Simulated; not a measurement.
# InHO₂ (triplet): geometry optimisation

Where does this start of InHO₂ (triplet) end when it is relaxed?

Program: an electronic-structure code, Gaussian basis. Level of theory: UKS PBE0/def2-TZVP. These are calculated values, not measurements.

## 1. Starting geometry

4 atoms, charge 0, spin multiplicity 3.

Atoms are counted from 1 here; the program's logs count them from 0.

Bond lengths: In1–O2 1.884 Å, In1–O3 1.865 Å, In1–H4 1.730 Å. Angles: O2–In1–O3 125.4°, O2–In1–H4 84.8°, O3–In1–H4 149.7°.

The start was built by rule and, where that kept it together, relaxed with GFN2-xTB. Sticks and bond lists go by distance. No spin-orbit coupling is included. Elements past krypton take def2 core potentials.

## 2. Relaxation

in.yaml

```yaml
crystal:
  periodic: [false, false, false]
  atoms:
    - {symbol: In, position_ang: [-0.117098, -0.131492, -0.008749]}
    - {symbol: O, position_ang: [1.725716, -0.516775, 0.063736]}
    - {symbol: O, position_ang: [-0.865516, 1.576913, 0.003038]}
    - {symbol: H, position_ang: [-0.315237, -1.849205, -0.063272]}
basis:
  gaussian: {orbitals: def2-TZVP}
magnetization: {spin_polarized: true, initial_magnetization: 2}
hamiltonian: {xc: pbe0}
relax: {f_tol: 0.004, max_steps: 80}
```

Run with:

```
$ dft run in.yaml --threads 1 --pin off --events-out ev --progress --plain --max-ram 2176MiB
```

What it wrote:

```text
Functional definition: PBE0
  name "PBE0"
  cite "Adamo & Barone, J. Chem. Phys. 110, 6158 (1999) doi:10.1063/1.478522"
  cite "Perdew, Burke & Ernzerhof, Phys. Rev. Lett. 77, 3865 (1996) doi:10.1103/PhysRevLett.77.3865"
  parent pbe
  parameter a = 0.25
  parameter kappa = 0.804
  parameter beta = 0.06672455060314922
  exchange = (1 - a)*pbe_x(kappa = kappa, mu = beta*pi^2/3) + a*exact_x
  correlation = pbe_c(beta = beta)
827 factors; their error is unknown
mean field evaluation 1: about -9266.1197 eV, gradient 4.9e1 eV
mean field evaluation 2: about -9169.1434 eV, gradient 1.4e2 eV
mean field evaluation 4: about -9274.0442 eV, gradient 2.4e1 eV
mean field evaluation 8: about -9276.7091 eV, gradient 7.1e-1 eV
mean field evaluation 16: about -9276.7744 eV, gradient 8.5e-3 eV
mean field evaluation 32: about -9276.7744 eV, gradient 1.4e-5 eV
mean field -9276.77440487 eV, -340.9151713554 hartree, gradient 1.4e-5 eV, S^2 2.013599; 4 other end points of the search recorded, 0 dependent functions left out
the calculation of the forces begins
reference -9276.77444448 eV, -340.9151728109 hartree; 20, 18 occupied and 98, 100 virtual orbitals, 827 factors
relax step   1: F+E_penalty+E_count = -9276.77440487 eV  Δ(F+E_penalty+E_count) = +0.000e0 eV  max|allowed force component| = 2.865e0 eV/Å  Δτ_max = 0.0000 Å  (103 SCF iters, accepted)
these checks for a lower state are left out or cut short: starts, cluster_reference, orbital_swaps, neighbouring_geometries, increment
827 factors; their error is unknown
mean field -9277.22112726 eV, -340.9315881006 hartree, gradient 3.9e-6 eV, S^2 2.012182; 0 other end points of the search recorded, 0 dependent functions left out
the calculation of the forces begins
reference -9277.22116481 eV, -340.9315894804 hartree; 20, 18 occupied and 98, 100 virtual orbitals, 827 factors
relax step   2: F+E_penalty+E_count = -9277.22112726 eV  Δ(F+E_penalty+E_count) = -4.467e-1 eV  max|allowed force component| = 1.172e0 eV/Å  Δτ_max = 0.1993 Å  (68 SCF iters, accepted)
these checks for a lower state are left out or cut short: starts, cluster_reference, orbital_swaps, neighbouring_geometries, increment
827 factors; their error is unknown
mean field evaluation 64: about -9277.3590 eV, gradient 1.7e-1 eV
mean field -9277.35908470 eV, -340.9366579428 hartree, gradient 1.1e-5 eV, S^2 2.011871; 0 other end points of the search recorded, 0 dependent functions left out
the calculation of the forces begins
reference -9277.35912092 eV, -340.9366592741 hartree; 20, 18 occupied and 98, 100 virtual orbitals, 827 factors
relax step   3: F+E_penalty+E_count = -9277.35908470 eV  Δ(F+E_penalty+E_count) = -1.380e-1 eV  max|allowed force component| = 4.122e-1 eV/Å  Δτ_max = 0.1934 Å  (66 SCF iters, accepted)
these checks for a lower state are left out or cut short: starts, cluster_reference, orbital_swaps, neighbouring_geometries, increment
827 factors; their error is unknown
mean field -9277.38129027 eV, -340.9374739826 hartree, gradient 2.9e-6 eV, S^2 2.011613; 0 other end points of the search recorded, 0 dependent functions left out
the calculation of the forces begins
reference -9277.38132604 eV, -340.9374752971 hartree; 20, 18 occupied and 98, 100 virtual orbitals, 827 factors
relax step   4: F+E_penalty+E_count = -9277.38129027 eV  Δ(F+E_penalty+E_count) = -2.221e-2 eV  max|allowed force component| = 3.230e-1 eV/Å  Δτ_max = 0.1098 Å  (65 SCF iters, accepted)
these checks for a lower state are left out or cut short: starts, cluster_reference, orbital_swaps, neighbouring_geometries, increment
827 factors; their error is unknown
mean field evaluation 96: about -9277.3850 eV, gradient 7.7e-4 eV
mean field -9277.38496870 eV, -340.9376091622 hartree, gradient 6.4e-6 eV, S^2 2.011409; 0 other end points of the search recorded, 0 dependent functions left out
the calculation of the forces begins
reference -9277.38500451 eV, -340.9376104784 hartree; 20, 18 occupied and 98, 100 virtual orbitals, 827 factors
relax step   5: F+E_penalty+E_count = -9277.38496870 eV  Δ(F+E_penalty+E_count) = -3.678e-3 eV  max|allowed force component| = 1.181e-1 eV/Å  Δτ_max = 0.0145 Å  (67 SCF iters, accepted)
these checks for a lower state are left out or cut short: starts, cluster_reference, orbital_swaps, neighbouring_geometries, increment
827 factors; their error is unknown
mean field -9277.38542219 eV, -340.9376258278 hartree, gradient 1.9e-6 eV, S^2 2.011461; 0 other end points of the search recorded, 0 dependent functions left out
the calculation of the forces begins
reference -9277.38545798 eV, -340.9376271431 hartree; 20, 18 occupied and 98, 100 virtual orbitals, 827 factors
relax step   6: F+E_penalty+E_count = -9277.38542219 eV  Δ(F+E_penalty+E_count) = -4.535e-4 eV  max|allowed force component| = 1.542e-2 eV/Å  Δτ_max = 0.0081 Å  (66 SCF iters, accepted)
these checks for a lower state are left out or cut short: starts, cluster_reference, orbital_swaps, neighbouring_geometries, increment
827 factors; their error is unknown
mean field evaluation 128: about -9277.3854 eV, gradient 9.8e-6 eV
mean field -9277.38543078 eV, -340.9376261436 hartree, gradient 9.8e-6 eV, S^2 2.011452; 0 other end points of the search recorded, 0 dependent functions left out
the calculation of the forces begins
reference -9277.38546658 eV, -340.9376274590 hartree; 20, 18 occupied and 98, 100 virtual orbitals, 827 factors
relax step   7: F+E_penalty+E_count = -9277.38543078 eV  Δ(F+E_penalty+E_count) = -8.593e-6 eV  max|allowed force component| = 2.221e-3 eV/Å  Δτ_max = 0.0009 Å  (54 SCF iters, accepted)
827 factors; their error is unknown
mean field evaluation 160: about -9277.3854 eV, gradient 3.0e-5 eV
mean field -9277.38543078 eV, -340.9376261436 hartree, gradient 9.8e-6 eV, S^2 2.011452; 5 other end points of the search recorded, 0 dependent functions left out
the calculation of the forces begins
reference -9277.38546658 eV, -340.9376274590 hartree; 20, 18 occupied and 98, 100 virtual orbitals, 827 factors
Total energy: -9277.38546658 eV, -340.9376274590 hartree
Atom 0 at     0.032210    -0.362347    -0.008179 Å, force    -0.001658    -0.001772    -0.000121 eV/Å
Atom 1 at     2.016875    -0.167828     0.086075 Å, force     0.002221     0.000446     0.000112 eV/Å
Atom 2 at    -0.823005     1.441586     0.001351 Å, force    -0.000461     0.001363     0.000016 eV/Å
Atom 3 at    -0.798216    -1.831970    -0.084494 Å, force    -0.000102    -0.000037    -0.000006 eV/Å
Dipole moment:    -0.279708    -0.494853    -0.025701 e Å
```

Run time: 62 s. Hardware: 1 thread of Intel Xeon Platinum 8559C, shared host; peak memory 0.38 GiB.

Energy and force along the way:

```
step  energy from step 1 (eV)  largest force component (eV/Å)
   1                   0.0000                          2.8649
   2                  -0.4467                          1.1717
   3                  -0.5847                          0.4122
   4                  -0.6069                          0.3230
   5                  -0.6106                          0.1181
   6                  -0.6110                          0.0154
   7                  -0.6110                          0.0022
```

Bond lengths before and after, largest changes first:

```csv
bond,before (Å),after (Å),change (Å)
In1–O3,1.865,1.996,+0.131
In1–O2,1.884,1.996,+0.112
In1–H4,1.730,1.690,-0.040
```

Mulliken charges at the end point, from the report:

| atom | value (e) |
| --- | --- |
| In1 | 0.82 |
| O2 | -0.39 |
| O3 | -0.39 |
| H4 | -0.03 |

At the end: Bond lengths: In1–O2 1.996 Å, In1–O3 1.996 Å, In1–H4 1.690 Å. Angles: O2–In1–O3 109.7°, O2–In1–H4 125.1°, O3–In1–H4 125.1°.

## 3. Outcome

```
                  quantity          value
                     steps              7
             energy gained       0.611 eV
shift from the start (rms)        0.366 Å
              total energy  -9277.3855 eV
             dipole moment         2.73 D
                      ⟨S²⟩          2.011
```

The bonds of the start are those of the end. In1–O3 went from 1.865 to 1.996 Å. No vibrations were run, so this is a stationary point, not a proven minimum, and this spin need not be the ground state's.
